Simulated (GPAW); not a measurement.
Runs of GPAW 26.7.0 on NbAu2. Symmetry: P6/mmm, No. 191, hexagonal system. The conventional cell has a = 4.610 Å, b = 4.610 Å, c = 2.720 Å, α = 90.00°, β = 90.00°, γ = 120.00°. Around Au (site symmetry -6m2) lie 5 Au at 2.66 to 2.72 Å and 6 Nb at 2.99 Å. Around Nb (site symmetry 6/mmm) lie 2 Nb at 2.72 Å and 12 Au at 2.99 Å. 

```csv
task,level,potentials or basis,cell,k mesh,band path,band points,optimizer,fmax,max steps,gap on the mesh (eV),pressure (GPa),V0 of scaled cells (Å³/atom),relaxed volume (Å³/atom),B0 (GPa)
single point,PBEsol,"PAW data sets generated in the run's folder for this functional, pw",as given,7 × 7 × 10,-,-,-,-,-,none,3.7,-,-,-
band structure,PBEsol,"PAW data sets generated in the run's folder for this functional, pw",as given,6 × 6 × 8,"GMKGALHA,LM,KH",100,-,-,-,-,3.9,-,-,-
relaxation of cell and atoms,PBEsol+D3(BJ),"PAW data sets generated in the run's folder for this functional, pw",relaxed,5 × 5 × 7,-,-,BFGS,0.02 eV/Å,60,none,0.1,-,16.43,-
band structure,LDA,"the program's PAW data sets (release 1.2.1) made for this functional, pw",as given,6 × 6 × 8,"GMKGALHA,LM,KH",100,-,-,-,-,-0.5,-,-,-
equation of state,PBEsol,"PAW data sets generated in the run's folder for this functional, pw",as given,7 × 7 × 10,-,-,-,-,-,-,-,16.98,-,206
relaxation of cell and atoms,PBEsol+D3,"PAW data sets generated in the run's folder for this functional, pw",relaxed,5 × 5 × 7,-,-,BFGS,0.02 eV/Å,60,none,0.0,-,16.47,-
relaxation of cell and atoms,PBEsol+D3(BJ)+ATM,"PAW data sets generated in the run's folder for this functional, pw",relaxed,5 × 5 × 7,-,-,BFGS,0.02 eV/Å,60,none,0.0,-,16.56,-
relaxation of cell and atoms,PBEsol,"PAW data sets generated in the run's folder for this functional, pw",relaxed,5 × 5 × 7,-,-,BFGS,0.02 eV/Å,60,none,0.0,-,(b),-
equation of state,LDA,"the program's PAW data sets (release 1.2.1) made for this functional, pw",as given,6 × 6 × 8,-,-,-,-,-,-,-,16.65,-,222
relaxation of cell and atoms,PBEsol+D4,"PAW data sets generated in the run's folder for this functional, pw",relaxed,5 × 5 × 7,-,-,BFGS,0.02 eV/Å,60,none,0.0,-,(a),-
```

Alike in all rows: no spin polarisation; cutoff (eV) 600; smearing fermi-dirac 0.05 eV.

**Question.** Fill in the values left out.

**Answer.** (a) 16.72; (b) 16.95.

Caveats: with these Cu and Au data sets, volumes or pressures lay over 1.5 % or 2 GPa off other programs in two to four cells of ten; the real-space grid changes only in steps as the cell moves (some runs); pairwise dispersion overbinds metals, which lowers pressure and volume (some runs); the cell was scaled at fixed shape and fractional positions, which overstates the stiffness of a crystal with free parameters, most of all of layers and chains (some runs).

A k mesh can miss the band edges, and the runs leave out spin-orbit coupling on Au, Nb.

A gap of «none» marks a metal or a gap under the smearing width.

Not every run made on this cell is shown here.

Cost: 10 timed runs behind this (inputs of 3 atoms) took 53 s to 6.4 min of wall time each (median 1.8 min), on one thread of various AMD EPYC and Arm Neoverse processors. For example: PBEsol single point, 53 s; PBEsol+D3(BJ) cell relaxation, 80 s; PBEsol+D3 cell relaxation, 1.7 min; LDA band structure, 1.9 min; PBEsol band structure, 2 min; PBEsol equation of state, 6.4 min. Each time covers all that its run computed. The hosts were shared with other jobs.
